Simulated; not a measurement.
# CoPtO2 (R-3m): equation of state, part 4 of 4

How stiff is CoPtO2 (R-3m)? Energies and pressures are computed at volumes on both sides of the relaxed cell and fitted.

DFT PBE+U (U_eff = 3.3 eV on Co 3d), scalar-relativistic, plane waves, PAW.

### Step 5. Scaling the volume by 1.040

Contents of input.yaml:

```yaml
crystal:
  lattice:
    - [1.4435108356, 0.8334113696, 6.0150304555]
    - [-1.4435108356, 0.8334113696, 6.0150304555]
    - [0.0, -1.6668227391, 6.0150304555]
  atoms:
    - { symbol: Co, position: [0.5, 0.5, 0.5], spin: 0.05 }
    - { symbol: Pt, position: [0.0, 0.0, 0.0], spin: 0.05 }
    - { symbol: O, position: [0.8877108971, 0.8877108971, 0.8877108971] }
    - { symbol: O, position: [0.1122891029, 0.1122891029, 0.1122891029] }
basis:
  ecutwfc: 300
  ecutrho_ratio: 4
kpoints:
  mp_grid: { grid: [8, 8, 8] }
hamiltonian:
  xc: pbe
  hubbard:
    sites:
      - { species: Co, l: d, u_eff: 3.3, starting_ns: start.occupation_matrices }
    ns_hold: { iters: 6 }
scf:
  occupations: { method: gaussian, width: 0.05 }
  lower_state_search: "off"
output:
  forces: true
  stress: true
  eigenvalues: true
  populations: true
magnetization:
  spin_polarized: true
relax:
  f_tol: 0.01
  max_steps: 40
  cell: { stress_tol: 0.1, fix: [volume] }
```

start.occupation_matrices holds the open shells' occupation matrices from the neighbouring geometry.

Started as:

```sh
dft run input.yaml --threads 2 --pin off --max-ram 5120MiB --backend cpu --events-out ev --progress --plain --runs-dir out
```

The program printed:

```text
Warning: basis.ecutwfc = 300 eV is below the records' recommended 420 eV, and the density's cutoff is lower with it unless basis.ecutrho_ratio is high enough to keep the records' density cutoff: compare with a run at a higher cutoff
Warning: basis.ecutrho_ratio = 4 (ecutrho = 1200 eV) is below the records' recommended 1680 eV
Warning: RAYON_NUM_THREADS=2 ignored (pool sized by the plan → 2); use --threads N
basis.fft_grid_basis auto: the FFT boxes are laid along the combinations [[1, 0, -1], [0, 1, -1], [0, 0, 1]] of the cell's own vectors, 2.887, 2.887 and 6.242 Å long. The dense box has 18×18×36 points. Along the cell's own vectors, as sized, it would have 36×36×36, 4.00 times as many. Of the 12 symmetry operations that the crystal satisfies within crystal.symmetry.tolerance (time reversal apart; of a slab, those that keep its plane) the dense box along the cell's own vectors carries 12, and the one as laid loses 8 of those. basis.fft_grid_basis: typed keeps the cell's own vectors: state it where this run's energies or levels are differenced outside the engine with another run's, or held beside a run that keeps those vectors.
Co: projections on atomic orbitals take those of the free atom [Ne] 3s2 3p6 3d7 4s2, of charge +0.00 (hamiltonian.pseudopotentials.projection_atoms); the dataset's partial waves leave at most 1.4e-6 of an orbital's norm unspanned inside its sphere
Pt: projections on atomic orbitals take those of the free atom [Kr 4d10 4f14] 5s2 5p6 5d9 6s1, of charge +0.00 (hamiltonian.pseudopotentials.projection_atoms); the dataset's partial waves leave at most 9.1e-5 of an orbital's norm unspanned inside its sphere
O: projections on atomic orbitals take those of the free atom [He] 2s2 2p4, of charge +0.00 (hamiltonian.pseudopotentials.projection_atoms); the dataset's partial waves leave at most 1.9e-8 of an orbital's norm unspanned inside its sphere
hamiltonian.hubbard.sites[].starting_ns: atoms 0 take their starting occupation matrices from start.occupation_matrices, whose run converged (SHA-256 )
[... 10 set-up lines as earlier in the session ...]
Crystal: 4 atoms, lattice volume = 43.418 Å³
Basis set: ecut = 300 eV, 491 PW (Γ), FFT grids on a1−a3, a2−a3, a3, exchange–correlation on 36×36×72 points (8 copies of the dense FFT grid, shifted against one another)
Bands: 29, of which v1, the nominal top of the filled ones, is band 24 counted from 1 (23 counted from 0)
[... 2 set-up lines as earlier in the session ...]
Magnetic group: BNS 166.97 (UNI 1327), of the structure as read, at distance tolerance 3.5e-5 Å
k-points: 65 of 512
[... 8 set-up lines as earlier in the session ...]
Starting moments: Σ|m| = 0.1 μB on 2 of 4 sites
[... 2 set-up lines as earlier in the session ...]
SCF iter   1: F=—  HF=-18784.049573 eV  |F-HF|=—  |Δ(HF+E_count)|=         —  Δρ=2.08e-1 (↑2.03e-1 ↓2.08e-1)  dr2=8.68e1  dr2_m=3.69e-3  M=0.020 μB ∫|m|=0.021 μB  β_m=0.30  ethr=3.10e-3  ⟨swp⟩=5.1  Hψ=12882  notcnv=0
preconditioner: auto → Kerker (q_TF=auto, 2.765 Å⁻¹)  [metal: Δε(μ)=0.012 eV  Ē_g=10.846 eV  σ=0.050 eV  W_gap=0.14  n_scr=16 (ndim 8)  ℏωp=31.4 eV  f_vac=0.000  D(μ)=1.78/eV (n_scr^D=16)]
spin=Collinear: Kerker preconditioning applied to the charge; magnetization (m = ρ↑ − ρ↓) channel mixes plain (no charge-response kernel on spin).
SCF iter   2: F=—  HF=-18780.555938 eV  |F-HF|=—  |Δ(HF+E_count)|=    3.49e0  Δρ=1.12e-1 (↑1.12e-1 ↓1.11e-1)  dr2=1.05e1  dr2_m=1.02e-3  M=0.030 μB ∫|m|=0.032 μB  β_m=0.30  ethr=3.10e-3  ⟨swp⟩=3.0  Hψ=9092  notcnv=0  defer=140
SCF iter   3: F=—  HF=-18779.250225 eV  |F-HF|=—  |Δ(HF+E_count)|=    1.31e0  Δρ=4.74e-2 (↑4.74e-2 ↓4.57e-2)  dr2=1.01e0  dr2_m=1.79e-3  M=0.013 μB ∫|m|=0.019 μB  β_m=0.30  ethr=3.10e-3  ⟨swp⟩=2.0  Hψ=8180  notcnv=0  defer=162
SCF iter   4: F=—  HF=-18779.044412 eV  |F-HF|=—  |Δ(HF+E_count)|=   2.06e-1  Δρ=1.90e-2 (↑1.76e-2 ↓1.90e-2)  dr2=3.97e-1  dr2_m=9.25e-4  M=0.015 μB ∫|m|=0.021 μB  β_m=0.30  ethr=2.15e-3  ⟨swp⟩=2.2  Hψ=7096  notcnv=0  defer=166
SCF iter   5: F=—  HF=-18779.008208 eV  |F-HF|=—  |Δ(HF+E_count)|=   3.62e-2  Δρ=8.83e-3 (↑8.83e-3 ↓7.98e-3)  dr2=9.89e-2  dr2_m=5.17e-4  M=0.015 μB ∫|m|=0.020 μB  β_m=0.30  ethr=8.45e-4  ⟨swp⟩=2.3  Hψ=5032  notcnv=0  defer=166
SCF iter   6: F=—  HF=-18779.006574 eV  |F-HF|=—  |Δ(HF+E_count)|=   1.63e-3  Δρ=1.02e-2 (↑8.94e-3 ↓1.02e-2)  dr2=8.68e-2  dr2_m=2.83e-4  M=0.014 μB ∫|m|=0.018 μB  β_m=0.30  ethr=2.10e-4  ⟨swp⟩=2.0  Hψ=7152  notcnv=0  defer=166
SCF iter   7: F=—  HF=-18778.997926 eV  |F-HF|=—  |Δ(HF+E_count)|=   8.65e-3  Δρ=4.45e-3 (↑4.45e-3 ↓3.53e-3)  dr2=3.95e-2  dr2_m=1.63e-4  M=0.014 μB ∫|m|=0.017 μB  β_m=0.30  ethr=1.85e-4  ⟨swp⟩=2.0  Hψ=5947  notcnv=0  defer=166
Mixer restart at iter 7: flushing history
spin-set hold released at iteration 7 (site moments contracting): the magnetisation degrees of freedom join the quasi-Newton model from the next iteration; the mixer history was flushed
SCF iter   8: F=—  HF=-18778.995036 eV  |F-HF|=—  |Δ(HF+E_count)|=         —  Δρ=2.06e-3 (↑1.96e-3 ↓2.06e-3)  dr2=1.29e-2  dr2_m=8.98e-5  M=0.014 μB ∫|m|=0.017 μB  β_m=0.30  ethr=8.41e-5  ⟨swp⟩=2.0  Hψ=4470  notcnv=0  defer=166
SCF iter   9: F=—  HF=-18778.994563 eV  |F-HF|=—  |Δ(HF+E_count)|=   4.73e-4  Δρ=1.44e-3 (↑1.41e-3 ↓1.44e-3)  dr2=8.40e-3  dr2_m=5.00e-5  M=0.014 μB ∫|m|=0.016 μB  β_m=0.65  ethr=2.74e-5  ⟨swp⟩=1.0  Hψ=4040  notcnv=0  defer=166
SCF iter  10: F=—  HF=-18778.994112 eV  |F-HF|=—  |Δ(HF+E_count)|=   4.51e-4  Δρ=1.26e-3 (↑1.15e-3 ↓1.26e-3)  dr2=2.81e-3  dr2_m=1.42e-6  M=0.013 μB ∫|m|=0.014 μB  β_m=0.65  ethr=1.79e-5  ⟨swp⟩=1.0  Hψ=3661  notcnv=0  defer=166
SCF iter  11: F=—  HF=-18778.993867 eV  |F-HF|=—  |Δ(HF+E_count)|=   2.45e-4  Δρ=1.15e-3 (↑1.10e-3 ↓1.15e-3)  dr2=2.06e-3  dr2_m=6.94e-7  M=0.013 μB ∫|m|=0.013 μB  β_m=0.53  ethr=5.98e-6  ⟨swp⟩=2.3  Hψ=5946  notcnv=0  defer=166
SCF iter  12: F=—  HF=-18778.993618 eV  |F-HF|=—  |Δ(HF+E_count)|=   2.49e-4  Δρ=2.59e-4 (↑2.29e-4 ↓2.59e-4)  dr2=8.76e-5  dr2_m=1.73e-6  M=0.013 μB ∫|m|=0.014 μB  β_m=0.77  ethr=4.38e-6  ⟨swp⟩=1.0  Hψ=3606  notcnv=0  defer=166
SCF iter  13: F=—  HF=-18778.993615 eV  |F-HF|=—  |Δ(HF+E_count)|=   3.81e-6  Δρ=1.65e-4 (↑1.65e-4 ↓1.64e-4)  dr2=5.22e-5  dr2_m=1.72e-8  M=0.012 μB ∫|m|=0.014 μB  β_m=0.87  ethr=1.86e-7  ⟨swp⟩=2.1  Hψ=5365  notcnv=0  defer=166
SCF iter  14: F=—  HF=-18778.993611 eV  |F-HF|=—  |Δ(HF+E_count)|=   4.12e-6  Δρ=4.17e-5 (↑3.98e-5 ↓4.17e-5)  dr2=2.08e-6  dr2_m=1.42e-8  M=0.012 μB ∫|m|=0.013 μB  β_m=0.94  ethr=1.11e-7  ⟨swp⟩=1.7  Hψ=3716  notcnv=0  defer=166
SCF iter  15: F=—  HF=-18778.993611 eV  |F-HF|=—  |Δ(HF+E_count)|=   6.17e-7  Δρ=4.15e-5 (↑4.02e-5 ↓4.15e-5)  dr2=1.93e-6  dr2_m=1.18e-8  M=0.012 μB ∫|m|=0.013 μB  β_m=0.97  ethr=4.42e-9  ⟨swp⟩=2.4  Hψ=5172  notcnv=0  defer=166
iter 16 did not close the SCF: its close was put off for a magnetic moment that had not settled (scf_convergence_deferred on its scf_iter line)
SCF iter  16: F=-18778.993611 eV  HF=-18778.993611 eV  |F-HF|=6.06e-8  |Δ(HF+E_count)|=   1.75e-7  Δρ=9.57e-6 (↑9.28e-6 ↓9.57e-6)  dr2=8.22e-8  dr2_m=1.04e-8  M=0.012 μB ∫|m|=0.013 μB  β_m=0.98  ethr=2.13e-10  ⟨swp⟩=8.2  Hψ=16183  notcnv=0
iter 17 did not close the SCF: its close was put off for a magnetic moment that had not settled (scf_convergence_deferred on its scf_iter line)
SCF iter  17: F=-18778.993611 eV  HF=-18778.993611 eV  |F-HF|=8.21e-9  |Δ(HF+E_count)|=   8.84e-9  Δρ=5.96e-6 (↑5.87e-6 ↓5.96e-6)  dr2=1.45e-8  dr2_m=9.48e-9  M=0.012 μB ∫|m|=0.013 μB  β_m=0.99  ethr=1.75e-10  ⟨swp⟩=2.0  Hψ=11669  notcnv=0
iter 18 did not close the SCF: its close was put off for a magnetic moment that had not settled (scf_convergence_deferred on its scf_iter line)
SCF iter  18: F=-18778.993611 eV  HF=-18778.993611 eV  |F-HF|=1.90e-8  |Δ(HF+E_count)|=   1.59e-8  Δρ=6.80e-6 (↑6.80e-6 ↓5.63e-6)  dr2=2.44e-8  dr2_m=8.60e-9  M=0.011 μB ∫|m|=0.013 μB  β_m=1.00  ethr=3.08e-11  ⟨swp⟩=2.0  Hψ=10963  notcnv=0
iter 19 did not close the SCF: its close was put off for a magnetic moment that had not settled (scf_convergence_deferred on its scf_iter line)
SCF iter  19: F=-18778.993611 eV  HF=-18778.993611 eV  |F-HF|=5.09e-9  |Δ(HF+E_count)|=   6.36e-8  Δρ=5.47e-6 (↑3.37e-6 ↓5.47e-6)  dr2=1.11e-8  dr2_m=5.49e-9  M=0.010 μB ∫|m|=0.011 μB  β_m=1.00  ethr=3.08e-11  ⟨swp⟩=1.8  Hψ=12150  notcnv=0
iter 20 did not close the SCF: its close was put off for a magnetic moment that had not settled (scf_convergence_deferred on its scf_iter line)
SCF iter  20: F=-18778.993611 eV  HF=-18778.993611 eV  |F-HF|=1.12e-9  |Δ(HF+E_count)|=   6.34e-8  Δρ=3.45e-6 (↑3.02e-6 ↓3.45e-6)  dr2=2.22e-9  dr2_m=3.18e-9  M=0.008 μB ∫|m|=0.009 μB  β_m=1.00  ethr=2.35e-11  ⟨swp⟩=2.4  Hψ=13179  notcnv=0
iter 21 did not close the SCF: its close was put off for a magnetic moment that had not settled (scf_convergence_deferred on its scf_iter line)
SCF iter  21: F=-18778.993611 eV  HF=-18778.993611 eV  |F-HF|=1.03e-9  |Δ(HF+E_count)|=   5.77e-8  Δρ=2.18e-6 (↑2.01e-6 ↓2.18e-6)  dr2=1.22e-10  dr2_m=1.70e-9  M=0.006 μB ∫|m|=0.007 μB  β_m=1.00  ethr=4.71e-12  ⟨swp⟩=1.8  Hψ=14561  notcnv=0
iter 22 did not close the SCF: its close was put off for a magnetic moment that had not settled (scf_convergence_deferred on its scf_iter line)
SCF iter  22: F=-18778.993611 eV  HF=-18778.993611 eV  |F-HF|=6.18e-10  |Δ(HF+E_count)|=   1.33e-8  Δρ=1.67e-6 (↑1.67e-6 ↓1.56e-6)  dr2=1.09e-10  dr2_m=1.03e-9  M=0.005 μB ∫|m|=0.006 μB  β_m=1.00  ethr=1.00e-12  ⟨swp⟩=1.2  Hψ=13200  notcnv=0
iter 23 did not close the SCF: its close was put off for a magnetic moment that had not settled (scf_convergence_deferred on its scf_iter line)
SCF iter  23: F=-18778.993611 eV  HF=-18778.993611 eV  |F-HF|=4.73e-11  |Δ(HF+E_count)|=   2.60e-8  Δρ=8.83e-7 (↑8.83e-7 ↓7.36e-7)  dr2=2.89e-10  dr2_m=1.63e-10  M=0.002 μB ∫|m|=0.003 μB  β_m=1.00  ethr=1.00e-12  ⟨swp⟩=1.5  Hψ=15810  notcnv=0
iter 24 did not close the SCF: its close was put off for a magnetic moment that had not settled (scf_convergence_deferred on its scf_iter line)
SCF iter  24: F=-18778.993611 eV  HF=-18778.993611 eV  |F-HF|=7.28e-12  |Δ(HF+E_count)|=   4.70e-9  Δρ=5.51e-7 (↑3.97e-7 ↓5.51e-7)  dr2=6.74e-11  dr2_m=7.33e-11  M=0.001 μB ∫|m|=0.001 μB  β_m=1.00  ethr=1.00e-12  ⟨swp⟩=1.1  Hψ=13554  notcnv=0
SCF iter  25: F=-18778.993611 eV  HF=-18778.993611 eV  |F-HF|=1.46e-11  |Δ(HF+E_count)|=   1.51e-9  Δρ=3.26e-7 (↑3.26e-7 ↓1.99e-7)  dr2=3.64e-11  dr2_m=1.89e-11  M=0.000 μB ∫|m|=0.000 μB  ethr=1.00e-12  ⟨swp⟩=1.2  Hψ=13523  notcnv=0
WARN: the starting moments were not kept: the SCF closed with an absolute magnetisation of 2.6e-4 μB, where they sum to 0.1 μB in size (2 sites). That is at most 0.1 of that sum. Measured as dr2_m measures the in/out step, that magnetisation stands 3.4e-8 eV from none, at or under the dr2_threshold of 1.0e-7 eV: it is no larger than a step whose dr2_m would equal this threshold. The system may hold no moment; this SCF shows only that its start led to no more than that. To try another start: raise the starting moments (crystal.atoms[].spin, magnetization.per_species, magnetization.initial_magnetization, or on a non-collinear deck that types none of these the spinor_matrix: blocks that start its atoms; where the total moment is fixed, keep their sum and leave initial_magnetization as it is; typed ones take the place of any that the run laid by itself, positive ones on a crystal's lanthanoids without a Hubbard term where scf.initial_density.shell_occupations: [] is typed) or, if the notice of its spin-set hold's release reads "site moments contracting" or "site moments show no strong build", lengthen the hold (scf.mixing.spin_hold: { on: { confirm: 4 } }). Each may lead to a state that holds a moment. A second SCF, from the converged charge density, with the starting moments and any scf.initial_density.shell_occupations laid on it anew, would have followed, and was not run: the deck does not ask for one (magnetization.retry_lost_moments is false, the default). To let it run, set magnetization.retry_lost_moments: true and run the deck again, where that key's refused combinations let it; where memory then withholds it, that run's warning says so.
SCF 1 converged in 25 iterations: F = -18778.993611 eV  dr2 = 3.64e-11
relax step   1: F+E_penalty+E_count = -18778.99361121 eV  Δ(F+E_penalty+E_count) = +0.000e0 eV  max|allowed force component| = 1.344e-2 eV/Å  Δτ_max = 0.0000 Å  P = -8.678 GPa  Ω = 43.418 Å³  fix = [volume]  reactions: volume -8.678 GPa  (25 SCF iters, dr2 threshold 1.00e-7 eV, accepted)
[... from here on, the SCF cycles and remarks between the steps are left out, and one step in 2 is shown ...]
relax step   2: F+E_penalty+E_count = -18778.99370379 eV  Δ(F+E_penalty+E_count) = -9.258e-5 eV  max|allowed force component| = 8.294e-3 eV/Å  Δτ_max = 0.0012 Å  P = -8.549 GPa  Ω = 43.418 Å³  energy of the carried Pulay correction = -1.953e-15 eV  fix = [volume]  reactions: volume -8.549 GPa  (12 SCF iters, dr2 threshold 4.00e-7 eV, accepted)
relax step   4: F+E_penalty+E_count = -18778.99259057 eV  Δ(F+E_penalty+E_count) = +1.147e-3 eV  max|allowed force component| = 2.613e-3 eV/Å  Δτ_max = 0.0000 Å  P = -8.594 GPa  Ω = 43.418 Å³  fix = [volume]  reactions: volume -8.594 GPa  stress off target by 7.35e-1 GPa on what of the cell is left free  SCF on the basis re-selected at this cell (its energy is not comparable with the rows above)  (13 SCF iters)
relax step   6: F+E_penalty+E_count = -18778.99254613 eV  Δ(F+E_penalty+E_count) = -7.770e-5 eV  max|allowed force component| = 5.450e-4 eV/Å  Δτ_max = 0.0018 Å  P = -8.494 GPa  Ω = 43.418 Å³  energy of the carried Pulay correction = -2.105e-4 eV  fix = [volume]  reactions: volume -8.494 GPa  (12 SCF iters, dr2 threshold 1.17e-7 eV, accepted)
relax step   8: F+E_penalty+E_count = -18778.99063876 eV  Δ(F+E_penalty+E_count) = +7.299e-5 eV  max|allowed force component| = 6.241e-5 eV/Å  Δτ_max = 0.0002 Å  P = -8.449 GPa  Ω = 43.418 Å³  energy of the carried Pulay correction = -1.072e-4 eV  fix = [volume]  reactions: volume -8.449 GPa  (9 SCF iters, dr2 threshold 3.00e-7 eV, accepted)
relax step  10: F+E_penalty+E_count = -18778.99120150 eV  Δ(F+E_penalty+E_count) = +3.890e-5 eV  max|allowed force component| = 2.033e-4 eV/Å  Δτ_max = 0.0002 Å  P = -8.441 GPa  Ω = 43.418 Å³  energy of the carried Pulay correction = -4.508e-5 eV  fix = [volume]  reactions: volume -8.441 GPa  (10 SCF iters, dr2 threshold 5.16e-8 eV, accepted)
relax step  11: F+E_penalty+E_count = -18778.99074108 eV  Δ(F+E_penalty+E_count) = +4.604e-4 eV  max|allowed force component| = 4.044e-4 eV/Å  Δτ_max = 0.0000 Å  P = -8.443 GPa  Ω = 43.418 Å³  fix = [volume]  reactions: volume -8.443 GPa  stress off target by 7.37e-2 GPa on what of the cell is left free  SCF on the basis re-selected at this cell (its energy is not comparable with the rows above)  (12 SCF iters)
[... 1 line left out ...]
SCF converged after 12 iterations
Magnetization: 0.0002 μB (23.5001 up, 23.4999 down)
Absolute magnetization: 0.0002 μB (∫|ρ↑−ρ↓|, with the PAW one-centre terms)
Spin contamination: 0.0000 ħ² per cell (⟨S²⟩ above its minimum at these occupations)
Per-site moments (μB) at R_I (Å): [(-7.537522408564261e-6, 0.7976486397490973), (0.00010627974887460076, 0.8344495187241818), (3.4900147312982587e-6, 0.7976486397490973), (3.4900147315057395e-6, 0.7976486397490977)]
Free energy (F): -18778.990741 eV
Harris-Foulkes:  -18778.990741 eV  (|F-HF|=1.09e-11)
Internal energy: -18778.987772 eV  (E = F + TS)
E sigma→0 (E₀):  -18778.989257 eV
Entropy (-TS):   -0.002969 eV (-0.742 meV/atom)
Fermi energy:    14.836151 eV
--- Per-component energies (eV) ---
  E_band       = -538.437631
  E_kinetic    = 1441.455340
  E_local      = -5849.790890  (includes V_loc(G=0)·N_el)
  E_nonlocal   = 759.131910
  E_hartree    = 2340.197005
  E_xc         = -566.389964
  E_vxc        = -693.730650  (∫ρ·V_xc dr)
  E_hubbard    = 1.635076  (on-site DFT+U / exact-exchange correction)
  E_vhub       = -8.936369  (the Hubbard potential's part of the band-sum identity)
  E_paw        = -11293.187579  (= ΣΔE_a)
  E_vpaw       = -866.986691  (= ΣTr[D̂ρ^β])
  E_aug_tail   = 0.025660  (compensation charges beyond the density's cutoff)
  E_ewald      = -5612.064331
  E_smearing   = -0.002969  (= −TS)
  E_closure    = -0.000000  (closes the sum)
  Σ components = -18778.990741   (vs F -18778.990741, Δ=0.00e0)
--- Specified on-site occupations, and those of the state reported ---
  electrons in the specified blocks: 7.4018 specified, 7.3979 found
  site 0 (l=d) ↓: largest change of an orbital's occupation 0.0022; electrons 3.7011 specified, 3.6990 found; spectral distance 0.0022
  site 0 (l=d) ↑: largest change of an orbital's occupation 0.0020; electrons 3.7007 specified, 3.6989 found; spectral distance 0.0019
--- Forces (eV/Å), atoms counted from 1 ---
  atom   1  Co    -0.00000000     0.00000000    -0.00000000
  atom   2  Pt     0.00000000    -0.00000000     0.00000000
  atom   3  O     -0.00000000     0.00000000     0.00040439
  atom   4  O      0.00000000    -0.00000000    -0.00040439
  max |Σ_I F_I| component: 1.85e-17 eV/Å
--- Stress (GPa, compression-positive) ---
       -8.406341       0.000000       0.000000
        0.000000      -8.406341      -0.000000
        0.000000      -0.000000      -8.516818
  P = ⅓ Tr σ = -8.4432 GPa (-84.432 kbar)
--- Band table (eV; the first three rows and the last of 130) ---
[... 4 lines left out ...]
Occupation matrices written to <dir>
--- Relaxed structure (7 steps of the walk, 7 accepted, 4 SCFs on fresh bases) ---
  F+E_penalty+E_count = -18778.99074108 eV   max|allowed force component| = 4.044e-4 eV/Å   (the final SCF, on the basis selected at the relaxed cell)
  cell:  # Å, volume = 43.4179 Å³
    - [1.4455048134241841, 0.8345625931619727, 5.998447231986311]
    - [-1.4455048134241841, 0.8345625931619727, 5.998447231986311]
    - [5.578495852013787e-33, -1.6691251862740837, 5.998447231993248]
  atoms:
    - { symbol: Co, position: [0.5, 0.5, 0.49999999999999994] }
    - { symbol: Pt, position: [4.439814178303904e-32, 4.4356448184847334e-32, -8.875458996778414e-32] }
    - { symbol: O, position: [0.887587134584206, 0.887587134584206, 0.887587134584206] }
    - { symbol: O, position: [0.11241286541579386, 0.11241286541579386, 0.11241286541579384] }
--- Löwdin populations: 4 sites ---
  site symbol       q [e]    m [muB]
     0     Co     15.9253    -0.0000
     1     Pt     17.5361     0.0002
     2      O      6.6796     0.0000
     3      O      6.6796     0.0000
  spilling = 0.003815 (of n_electrons = 47.000000)
```

Wall time 61 s (2 threads of Arm Neoverse V2, shared host); peak memory 0.42 GiB.

How the relaxation went:

| step | energy from step 1 (meV/atom) | largest force component (eV/Å) | pressure (GPa) | volume (Å³/atom) |
| --- | --- | --- | --- | --- |
| 1 | 0.0 | 0.013 | -8.68 | 10.854 |
| 2 | 0.0 | 0.008 | -8.55 | 10.854 |
| 3 | 0.0 | 0.007 | -8.59 | 10.854 |
| 4 | 0.3 | 0.003 | -8.59 | 10.854 |
| 5 | 0.3 | 0.043 | -8.47 | 10.854 |
| 6 | 0.3 | 0.001 | -8.49 | 10.854 |
| 7 | 0.7 | 0.003 | -8.49 | 10.854 |
| 8 | 0.7 | 0.000 | -8.45 | 10.854 |
| 9 | 0.6 | 0.000 | -8.46 | 10.854 |
| 10 | 0.6 | 0.000 | -8.44 | 10.854 |
| 11 | 0.7 | 0.000 | -8.44 | 10.854 |

Step 1 is the start. Steps 4, 7, 9 repeat a cell on a basis chosen anew, so the energy can jump there without a move. Step 11 repeats the geometry before it on a plane-wave basis chosen anew for the final cell, which shifts the energy by +0.1 meV/atom. The run keeps the 12 symmetry operations that it found, so it can't reach a distortion that breaks them.

In short: volume 10.854 Å³/atom, pressure -8.44 GPa, metallic, no moment left.

### Step 6. Energy and pressure against volume

Energies have the smearing extrapolated to zero and count from the lowest point.

| volume (Å³/atom) | energy (meV/atom) | pressure (GPa) | gap (eV) |
| --- | --- | --- | --- |
| 10.020 | 10.00 | 10.04 | metal |
| 10.228 | 2.22 | 4.58 | metal |
| 10.437 | 0.00 | 0.00 | metal |
| 10.646 | 0.84 | -4.52 | metal |
| 10.854 | 9.83 | -8.44 | metal |

volume (Å³/atom), energy (meV/atom) and a bar:
```
    10.02       10.0 ##############################
    10.23        2.2 #######
    10.44        0.0 
    10.65        0.8 ###
    10.85        9.8 #############################
```

### Step 7. What came out

The summary covers parts 1 to 4.

| quantity | value |
| --- | --- |
| fit | poor, no modulus quoted |

These are values at 0 K without zero-point motion. Spin–orbit coupling is left out, though the cell holds Pt; in elements this heavy it can shift levels and gaps by tenths of an eV.

These runs use a low cutoff (300 eV) and a coarse mesh on purpose, to show what cheap settings give: their numbers aren't properties of the material.
